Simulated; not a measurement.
**C₈H₁₅NO₂Zr: a spread of methods and bases**

Aim: run C₈H₁₅NO₂Zr under a spread of inputs, and see what each costs and gives.

Computed with an electronic-structure code, Gaussian basis. Level: the settings change from run to run.

## (1) The geometry

The geometry comes from an earlier relaxation with PBE0-D4 in a triple-zeta def2 set; it is a stationary point, not always the lowest conformer. Zr takes a core potential in def2 sets; no spin-orbit term is included.

SMILES `C[O][Zr]1234([OH])([N](C)C)[C@H]5[C@@H]1[C@@H]2[C@@H]3[C@H]54`, 27 atoms, charge 0, spin multiplicity 1.

Atoms are counted from 1 here; the program's logs count them from 0.

Bond lengths: C1–O2 1.384 Å, C1–H13 1.099 Å, C1–H14 1.097 Å, C1–H15 1.097 Å, O2–Zr3 1.936 Å, Zr3–O4 1.955 Å, Zr3–N5 2.047 Å, Zr3–C8 2.537 Å, Zr3–C9 2.528 Å, Zr3–C10 2.536 Å, Zr3–C11 2.573 Å, Zr3–C12 2.574 Å, O4–H16 0.953 Å, N5–C6 1.438 Å, N5–C7 1.437 Å, C6–H17 1.100 Å, C6–H18 1.094 Å, C6–H19 1.103 Å and more. Angles: O2–C1–H13 111.5°, O2–C1–H14 111.0°, O2–C1–H15 110.5°, H13–C1–H14 108.0°, H13–C1–H15 107.9°, H14–C1–H15 107.8°, C1–O2–Zr3 157.4°, O2–Zr3–O4 110.7°, O2–Zr3–N5 103.1°, O2–Zr3–C8 139.1°, O2–Zr3–C9 119.9°, O2–Zr3–C10 89.5°, O2–Zr3–C11 86.7°, O2–Zr3–C12 114.1°, O4–Zr3–N5 103.7°, O4–Zr3–C8 93.3°, O4–Zr3–C9 124.5°, O4–Zr3–C10 140.2° and more.

## (2) PBE0-DH/def2-mTZVPP

Options: a point charge of 0.50 e beside it, relativity set to scalar.

in.yaml

```yaml
crystal:
  periodic: [false, false, false]
  atoms:
    - {symbol: C, position_ang: [-0.027907, -1.559806, -2.946215]}
    - {symbol: O, position_ang: [-0.499056, -0.969842, -1.786835]}
    - {symbol: Zr, position_ang: [-0.527063, -0.484880, 0.086878]}
    - {symbol: O, position_ang: [-2.071609, -1.279590, 0.984256]}
    - {symbol: N, position_ang: [-0.967243, 1.513728, 0.042359]}
    - {symbol: C, position_ang: [-1.504649, 2.190492, 1.192262]}
    - {symbol: C, position_ang: [-0.481977, 2.425021, -0.957863]}
    - {symbol: C, position_ang: [0.949094, -0.677421, 2.141175]}
    - {symbol: C, position_ang: [1.616862, 0.185898, 1.247274]}
    - {symbol: C, position_ang: [2.007552, -0.572297, 0.124276]}
    - {symbol: C, position_ang: [1.601089, -1.910084, 0.335398]}
    - {symbol: C, position_ang: [0.949008, -1.974552, 1.578536]}
    - {symbol: H, position_ang: [1.021726, -1.867749, -2.842909]}
    - {symbol: H, position_ang: [-0.618267, -2.447604, -3.202430]}
    - {symbol: H, position_ang: [-0.091790, -0.859511, -3.787640]}
    - {symbol: H, position_ang: [-2.394298, -1.955042, 1.573845]}
    - {symbol: H, position_ang: [-2.344795, 2.845131, 0.915705]}
    - {symbol: H, position_ang: [-1.884738, 1.472014, 1.924598]}
    - {symbol: H, position_ang: [-0.753787, 2.822359, 1.696223]}
    - {symbol: H, position_ang: [-1.282002, 3.090458, -1.316110]}
    - {symbol: H, position_ang: [0.328137, 3.070782, -0.578691]}
    - {symbol: H, position_ang: [-0.098367, 1.880514, -1.824822]}
    - {symbol: H, position_ang: [0.515298, -0.397233, 3.090478]}
    - {symbol: H, position_ang: [1.780667, 1.243897, 1.388604]}
    - {symbol: H, position_ang: [2.524109, -0.196562, -0.747487]}
    - {symbol: H, position_ang: [1.746638, -2.732088, -0.350552]}
    - {symbol: H, position_ang: [0.507389, -2.856064, 2.019689]}
basis:
  gaussian: {orbitals: def2-mTZVPP, point_charges: [{charge: 0.50, position_ang: [6.185, 0.476, 0.213]}]}
hamiltonian: {xc: {name: PBE0-DH}, pseudopotentials: {relativity: scalar}}
```

Command:

```bash
$ dft run in.yaml --threads 11 --pin off --events-out ev --progress --plain --max-ram 110592MiB --backend cuda --devices 0, --max-vram 75GiB
```

The log of the run:

```text
Functional definition: PBE0-DH
  name "PBE0-DH"
  cite "Brémond & Adamo, J. Chem. Phys. 135, 024106 (2011) doi:10.1063/1.3604569"
  cite "Perdew, Burke & Ernzerhof, Phys. Rev. Lett. 77, 3865 (1996) doi:10.1103/PhysRevLett.77.3865"
  parameter a = 1/2
  parameter c = 1/8
  exchange = (1 - a)*pbe_x + a*exact_x
  correlation = (1 - c)*pbe_c + c*(mp2_os + mp2_ss)
3164 factors; integrals over basis functions are off by at most 1.3e-3 eV
mean field evaluation 1: about -15374.7522 eV, gradient 9.7e1 eV
mean field evaluation 2: about -15374.9237 eV, gradient 9.7e1 eV
mean field evaluation 4: about -15392.9196 eV, gradient 2.0e1 eV
mean field evaluation 8: about -15393.7780 eV, gradient 1.2e0 eV
mean field evaluation 16: about -15393.7811 eV, gradient 6.9e-4 eV
mean field -15393.78109589 eV, -565.7110209944 hartree, gradient 3.0e-6 eV, S^2 0.000000; 0 other end points of the search recorded, 0 dependent functions left out
11 core orbitals not correlated: weight in the atoms' cores, before any rotation towards them, 1.000 or more for the frozen orbitals, at most 0.000 for the correlated occupied ones
reference -15393.78113289 eV, -565.7110223542 hartree; 38, 38 occupied and 283, 283 virtual orbitals, 3164 factors
second order -69.75213734 eV of doubles, -0.00000000 eV of singles
Total energy: -15402.50015006 eV, -566.0314403251 hartree
Relativity: scalar
```

Run time: 2.5 s. Hardware: 1 × H100 with 11 threads of AMD EPYC 7R13, shared host; peak host memory 1.8 GiB.

## (3) wB97/ANO-RCC-VTZP

This run has a point charge of 1.00 e beside it, the search for lower states set to full.

Changes to in.yaml since step 2:

```diff
@@ -31,3 +31,5 @@
 basis:
-  gaussian: {orbitals: def2-mTZVPP, point_charges: [{charge: 0.50, position_ang: [6.185, 0.476, 0.213]}]}
-hamiltonian: {xc: {name: PBE0-DH}, pseudopotentials: {relativity: scalar}}
+  gaussian: {orbitals: ANO-RCC-VTZP, point_charges: [{charge: 1.00, position_ang: [7.072, 0.457, 0.149]}]}
+hamiltonian: {xc: {name: wB97}}
+scf: {lower_state_search: full}
+output: {forces: true}
```

Same command.

The log of the run:

```text
Functional definition: wB97
  name "wB97"
  cite "Chai & Head-Gordon, J. Chem. Phys. 128, 084106 (2008) doi:10.1063/1.2834918"
  cite "Becke, J. Chem. Phys. 107, 8554 (1997) doi:10.1063/1.475007"
  parameter omega = 0.4/bohr
  parameter cx1 = 1.13116
  parameter cx2 = -2.74915
  parameter cx3 = 12.0900
  parameter cx4 = -5.71642
  parameter css1 = -2.55352
  parameter css2 = 11.8926
  parameter css3 = -26.9452
  parameter css4 = 17.0927
  parameter cos1 = 3.99051
  parameter cos2 = -17.0066
  parameter cos3 = 1.07292
  parameter cos4 = 8.88211
  # The coefficients of nought are those of the uniform gas.
  exchange = spin_sum(e_x_unif_sr(omega)*poly(b97_u_x, 1, cx1, cx2, cx3, cx4)) + exact_x_lr(omega)
  correlation = spin_sum(e_c_pw_same_spin*poly(b97_u_same, 1, css1, css2, css3, css4))
      + integral(e_c_pw_opposite_spin*poly(b97_u_opposite, 1, cos1, cos2, cos3, cos4))
3783 factors; their error is unknown
1441 factors; integrals over basis functions are off by at most 1.4e-5 eV
mean field evaluation 1: about -112047.3816 eV, gradient 9.3e1 eV
mean field evaluation 2: about -112042.6363 eV, gradient 1.1e2 eV
mean field evaluation 4: about -112063.9682 eV, gradient 4.4e0 eV
mean field evaluation 8: about -112064.0135 eV, gradient 1.6e-1 eV
mean field evaluation 16: about -112063.9072 eV, gradient 1.5e-3 eV
mean field evaluation 32: about -112064.0040 eV, gradient 1.6e0 eV
mean field evaluation 64: about -112063.9072 eV, gradient 1.9e-3 eV
mean field -112063.90719135 eV, -4118.2726296376 hartree, gradient 6.7e-5 eV, S^2 0.000000; 3 other end points of the search recorded, 0 dependent functions left out
the calculation of the forces begins
reference -112063.90716042 eV, -4118.2726285010 hartree; 63, 63 occupied and 545, 545 virtual orbitals, 3783 factors
Total energy: -112063.90716042 eV, -4118.2726285010 hartree
Relativity: scalar
Atom 0 at    -0.027907    -1.559806    -2.946215 Å, force     0.054266    -0.199641    -0.492755 eV/Å
Atom 1 at    -0.499056    -0.969842    -1.786835 Å, force    -0.048931     0.170939     0.414561 eV/Å
Atom 2 at    -0.527063    -0.484880     0.086878 Å, force    -0.401239     0.163950    -0.113806 eV/Å
Atom 3 at    -2.071609    -1.279590     0.984256 Å, force     0.174913    -0.017743     0.017951 eV/Å
Atom 4 at    -0.967243     1.513728     0.042359 Å, force     0.138986    -0.451010    -0.031679 eV/Å
Atom 5 at    -1.504649     2.190492     1.192262 Å, force    -0.164349     0.208704     0.208440 eV/Å
Atom 6 at    -0.481977     2.425021    -0.957863 Å, force     0.006849     0.219106    -0.191073 eV/Å
Atom 7 at     0.949094    -0.677421     2.141175 Å, force     0.064703     0.023175     0.051396 eV/Å
Atom 8 at     1.616862     0.185898     1.247274 Å, force     0.135018     0.013718     0.132119 eV/Å
Atom 9 at     2.007552    -0.572297     0.124276 Å, force     0.162807     0.007752     0.021425 eV/Å
Atom 10 at     1.601089    -1.910084     0.335398 Å, force     0.053340    -0.112979     0.032764 eV/Å
Atom 11 at     0.949008    -1.974552     1.578536 Å, force     0.070120    -0.009574    -0.011535 eV/Å
Atom 12 at     1.021726    -1.867749    -2.842909 Å, force     0.022188    -0.009037     0.034888 eV/Å
Atom 13 at    -0.618267    -2.447604    -3.202430 Å, force     0.027960     0.043441     0.019100 eV/Å
Atom 14 at    -0.091790    -0.859511    -3.787640 Å, force    -0.004541    -0.024576     0.030827 eV/Å
Atom 15 at    -2.394298    -1.955042     1.573845 Å, force    -0.096999     0.021113    -0.023744 eV/Å
Atom 16 at    -2.344795     2.845131     0.915705 Å, force     0.037311    -0.037977     0.018242 eV/Å
Atom 17 at    -1.884738     1.472014     1.924598 Å, force    -0.022477    -0.010793     0.023001 eV/Å
Atom 18 at    -0.753787     2.822359     1.696223 Å, force     0.004095    -0.010126    -0.014648 eV/Å
Atom 19 at    -1.282002     3.090458    -1.316110 Å, force     0.045160    -0.027191     0.010280 eV/Å
Atom 20 at     0.328137     3.070782    -0.578691 Å, force    -0.000108     0.008347     0.026674 eV/Å
Atom 21 at    -0.098367     1.880514    -1.824822 Å, force    -0.000712    -0.014207    -0.045200 eV/Å
Atom 22 at     0.515298    -0.397233     3.090478 Å, force    -0.031108     0.011896     0.021869 eV/Å
Atom 23 at     1.780667     1.243897     1.388604 Å, force    -0.063896     0.081690     0.002966 eV/Å
Atom 24 at     2.524109    -0.196562    -0.747487 Å, force    -0.051592     0.031976    -0.122340 eV/Å
Atom 25 at     1.746638    -2.732088    -0.350552 Å, force    -0.030418    -0.039484    -0.045076 eV/Å
Atom 26 at     0.507389    -2.856064     2.019689 Å, force    -0.028998    -0.021452     0.003520 eV/Å
Dipole moment:    -0.131840    -0.193730     0.098180 e Å
```

Run time: 23 s. Hardware: 1 × H100 with 11 threads of AMD EPYC 7R13, shared host; peak host memory 3.1 GiB.

Largest force 0.534 eV/Å, dipole 1.22 D.

## (4) r2SCAN0/def2-mTZVPP

Set apart from the defaults: D3(BJ) with three-body dispersion, the search for lower states set to full.

Changes to in.yaml since step 3:

```diff
@@ -31,5 +31,4 @@
 basis:
-  gaussian: {orbitals: ANO-RCC-VTZP, point_charges: [{charge: 1.00, position_ang: [7.072, 0.457, 0.149]}]}
-hamiltonian: {xc: {name: wB97}}
+  gaussian: {orbitals: def2-mTZVPP}
+hamiltonian: {xc: {name: r2SCAN0}, dispersion: d3bjatm}
 scf: {lower_state_search: full}
-output: {forces: true}
```

Same command.

The log of the run:

```text
Functional definition: r2SCAN0
  name "r2SCAN0"
  cite "Bursch, Neugebauer, Ehlert & Grimme, J. Chem. Phys. 156, 134105 (2022) doi:10.1063/5.0086040"
  cite "Furness, Kaplan, Ning, Perdew & Sun, J. Phys. Chem. Lett. 11, 8208 (2020) doi:10.1021/acs.jpclett.0c02405"
  cite "Furness, Kaplan, Ning, Perdew & Sun, J. Phys. Chem. Lett. 11, 9248 (2020) doi:10.1021/acs.jpclett.0c03077"
  parent r2scan
  parameter a = 0.25
  parameter k0 = 0.174
  parameter k1 = 0.065
  parameter a1 = 4.9479
  exchange = (1 - a)*r2scan_x(k0 = k0, k1 = k1, a1 = a1) + a*exact_x
  correlation = r2scan_c
3182 factors; their error is unknown
mean field evaluation 1: about -15379.2172 eV, gradient 1.1e2 eV
mean field evaluation 2: about -15335.3484 eV, gradient 1.9e2 eV
mean field evaluation 4: about -15404.1936 eV, gradient 9.8e0 eV
mean field evaluation 8: about -15404.4140 eV, gradient 3.3e-1 eV
mean field evaluation 16: about -15404.4270 eV, gradient 2.2e-3 eV
mean field evaluation 32: about -15404.0419 eV, gradient 1.3e1 eV
mean field evaluation 64: about -15404.4270 eV, gradient 1.3e-1 eV
mean field evaluation 96: about -15404.4270 eV, gradient 1.1e-5 eV
mean field -15404.42701689 eV, -566.1022513752 hartree, gradient 1.4e-5 eV, S^2 0.000000; 3 other end points of the search recorded, 0 dependent functions left out
reference -15404.42703571 eV, -566.1022520667 hartree; 49, 49 occupied and 283, 283 virtual orbitals, 3182 factors
Total energy: -15404.72635577 eV, -566.1132518761 hartree
```

Run time: 3.3 s. Hardware: 1 × H100 with 11 threads of AMD EPYC 7R13, shared host; peak host memory 0.99 GiB.

## (5) rPW86-PBE/x2c-TZVPPall

This run has charge +1, multiplicity 2, rVV10 dispersion.

Changes to in.yaml since step 4:

```diff
@@ -31,4 +31,6 @@
 basis:
-  gaussian: {orbitals: def2-mTZVPP}
-hamiltonian: {xc: {name: r2SCAN0}, dispersion: d3bjatm}
-scf: {lower_state_search: full}
+  gaussian: {orbitals: x2c-TZVPPall}
+total_charge: 1
+magnetization: {spin_polarized: true, initial_magnetization: 1}
+hamiltonian: {xc: {name: rPW86-PBE}, dispersion: rvv10}
+output: {forces: true}
```

Launched as before.

The log of the run:

```text
Functional definition: rPW86-PBE+rVV10
  name "rPW86-PBE+rVV10"
  cite "Murray, Lee & Langreth, J. Chem. Theory Comput. 5, 2754 (2009) doi:10.1021/ct900365q"
  cite "Perdew, Burke & Ernzerhof, Phys. Rev. Lett. 77, 3865 (1996) doi:10.1103/PhysRevLett.77.3865"
  cite "Vydrov & Van Voorhis, J. Chem. Phys. 133, 244103 (2010) doi:10.1063/1.3521275"
  cite "Sabatini, Gorni & de Gironcoli, Phys. Rev. B 87, 041108(R) (2013) doi:10.1103/PhysRevB.87.041108"
  parent "pbe"
  exchange = rpw86_x
  correlation = pbe_c + rvv10(6.3, 0.0093)
3321 factors; their error is unknown
mean field evaluation 1: about -112047.6599 eV, gradient 1.1e2 eV
mean field evaluation 2: about -111715.9771 eV, gradient 2.8e2 eV
mean field evaluation 4: about -112085.9870 eV, gradient 6.1e1 eV
mean field evaluation 8: about -112102.3029 eV, gradient 3.5e0 eV
mean field evaluation 16: about -112102.3171 eV, gradient 6.5e-1 eV
mean field evaluation 32: about -112102.3182 eV, gradient 4.7e-5 eV
mean field evaluation 64: about -112101.4825 eV, gradient 1.2e1 eV
mean field -112102.31818425 eV, -4119.6842075907 hartree, gradient 1.1e-5 eV, S^2 0.754737; 6 other end points of the search recorded, 0 dependent functions left out
the calculation of the forces begins
reference -112102.31837110 eV, -4119.6842144574 hartree; 63, 62 occupied and 567, 568 virtual orbitals, 3321 factors
Total energy: -112102.31837110 eV, -4119.6842144574 hartree
Relativity: scalar
Atom 0 at    -0.027907    -1.559806    -2.946215 Å, force     0.298593    -0.567641    -1.029229 eV/Å
Atom 1 at    -0.499056    -0.969842    -1.786835 Å, force    -0.347487     0.447384     0.923188 eV/Å
Atom 2 at    -0.527063    -0.484880     0.086878 Å, force    -0.034338    -2.889422    -0.190468 eV/Å
Atom 3 at    -2.071609    -1.279590     0.984256 Å, force     0.361332     0.472659    -0.464874 eV/Å
Atom 4 at    -0.967243     1.513728     0.042359 Å, force     0.470220     2.418612     0.429416 eV/Å
Atom 5 at    -1.504649     2.190492     1.192262 Å, force    -0.691732    -0.046971     0.640619 eV/Å
Atom 6 at    -0.481977     2.425021    -0.957863 Å, force     0.127574     0.099836    -0.890824 eV/Å
Atom 7 at     0.949094    -0.677421     2.141175 Å, force    -0.381240    -0.323299     0.669713 eV/Å
Atom 8 at     1.616862     0.185898     1.247274 Å, force     0.056876     0.709268    -0.101978 eV/Å
Atom 9 at     2.007552    -0.572297     0.124276 Å, force     0.325965    -0.014567    -0.637850 eV/Å
Atom 10 at     1.601089    -1.910084     0.335398 Å, force     0.380825     0.090759    -0.849116 eV/Å
Atom 11 at     0.949008    -1.974552     1.578536 Å, force    -0.519720     0.029545     0.896509 eV/Å
Atom 12 at     1.021726    -1.867749    -2.842909 Å, force     0.083666     0.039912     0.042037 eV/Å
Atom 13 at    -0.618267    -2.447604    -3.202430 Å, force    -0.070083    -0.012469     0.013385 eV/Å
Atom 14 at    -0.091790    -0.859511    -3.787640 Å, force    -0.015895     0.082938    -0.033088 eV/Å
Atom 15 at    -2.394298    -1.955042     1.573845 Å, force    -0.367479    -0.433840     0.415907 eV/Å
Atom 16 at    -2.344795     2.845131     0.915705 Å, force     0.033101     0.082828    -0.101187 eV/Å
Atom 17 at    -1.884738     1.472014     1.924598 Å, force     0.003528    -0.076887     0.042941 eV/Å
Atom 18 at    -0.753787     2.822359     1.696223 Å, force     0.073550     0.005992    -0.193135 eV/Å
Atom 19 at    -1.282002     3.090458    -1.316110 Å, force    -0.068657     0.055118     0.102885 eV/Å
Atom 20 at     0.328137     3.070782    -0.578691 Å, force    -0.103188    -0.021191     0.176436 eV/Å
Atom 21 at    -0.098367     1.880514    -1.824822 Å, force     0.035239    -0.062946    -0.035687 eV/Å
Atom 22 at     0.515298    -0.397233     3.090478 Å, force    -0.003270    -0.003874     0.145728 eV/Å
Atom 23 at     1.780667     1.243897     1.388604 Å, force     0.181908     0.120869     0.096662 eV/Å
Atom 24 at     2.524109    -0.196562    -0.747487 Å, force     0.117194     0.015526    -0.081807 eV/Å
Atom 25 at     1.746638    -2.732088    -0.350552 Å, force     0.063248    -0.109763    -0.069112 eV/Å
Atom 26 at     0.507389    -2.856064     2.019689 Å, force    -0.009728    -0.108376     0.082930 eV/Å
Dipole moment:     0.057425     0.576668     0.096444 e Å
```

Wall time 9.5 s (1 × H100 with 11 threads of AMD EPYC 7R13, shared host); peak host memory 1.8 GiB.

Largest force 2.896 eV/Å, ⟨S²⟩ 0.755.

## (6) HF/def2-TZVPD

Set apart from the defaults: multiplicity 3.

Changes to in.yaml since step 5:

```diff
@@ -31,6 +31,4 @@
 basis:
-  gaussian: {orbitals: x2c-TZVPPall}
-total_charge: 1
-magnetization: {spin_polarized: true, initial_magnetization: 1}
-hamiltonian: {xc: {name: rPW86-PBE}, dispersion: rvv10}
-output: {forces: true}
+  gaussian: {orbitals: def2-TZVPD}
+magnetization: {spin_polarized: true, initial_magnetization: 2}
+hamiltonian: {xc: {name: HF}}
```

Launched as before.

The log of the run:

```text
Functional definition: HF
  name "HF"
  cite "Fock, Z. Phys. 61, 126 (1930) doi:10.1007/BF01340294"
  parent pbe
  exchange = exact_x
  correlation = 0
3851 factors; their error is unknown
mean field evaluation 1: about -15293.6119 eV, gradient 5.4e1 eV
mean field evaluation 2: about -15301.4348 eV, gradient 3.9e1 eV
mean field evaluation 4: about -15307.9513 eV, gradient 4.9e0 eV
mean field evaluation 8: about -15308.7171 eV, gradient 8.1e-1 eV
mean field evaluation 16: about -15309.0353 eV, gradient 7.1e-1 eV
mean field evaluation 32: about -15309.0371 eV, gradient 1.1e-5 eV
mean field evaluation 64: about -15307.5881 eV, gradient 1.6e1 eV
mean field evaluation 96: about -15308.9867 eV, gradient 1.5e-1 eV
mean field evaluation 128: about -15308.6065 eV, gradient 1.7e0 eV
mean field evaluation 160: about -15306.4068 eV, gradient 4.3e0 eV
mean field evaluation 192: about -15307.9042 eV, gradient 1.0e0 eV
mean field evaluation 224: about -15305.5163 eV, gradient 5.9e0 eV
mean field evaluation 256: about -15307.2307 eV, gradient 4.4e-1 eV
mean field evaluation 288: about -15305.7378 eV, gradient 1.4e1 eV
mean field evaluation 320: about -15306.1392 eV, gradient 4.8e0 eV
mean field evaluation 352: about -15304.0511 eV, gradient 3.3e1 eV
mean field evaluation 384: about -15307.7394 eV, gradient 7.1e0 eV
mean field evaluation 416: about -15308.9946 eV, gradient 9.0e-1 eV
mean field evaluation 448: about -15307.8039 eV, gradient 1.5e0 eV
mean field evaluation 480: about -15308.7625 eV, gradient 3.2e-1 eV
mean field -15309.03708924 eV, -562.5967361914 hartree, gradient 4.8e-6 eV, S^2 2.018737; 3 other end points of the search recorded, 0 dependent functions left out
reference -15309.03708924 eV, -562.5967361914 hartree; 50, 48 occupied and 538, 540 virtual orbitals, 3851 factors
Total energy: -15309.03708924 eV, -562.5967361914 hartree
```

It took 26 s on 1 × H100 with 11 threads of AMD EPYC 7R13, shared host; peak host memory 1.7 GiB.

⟨S²⟩ 2.019.

[end of part 1 of 2]
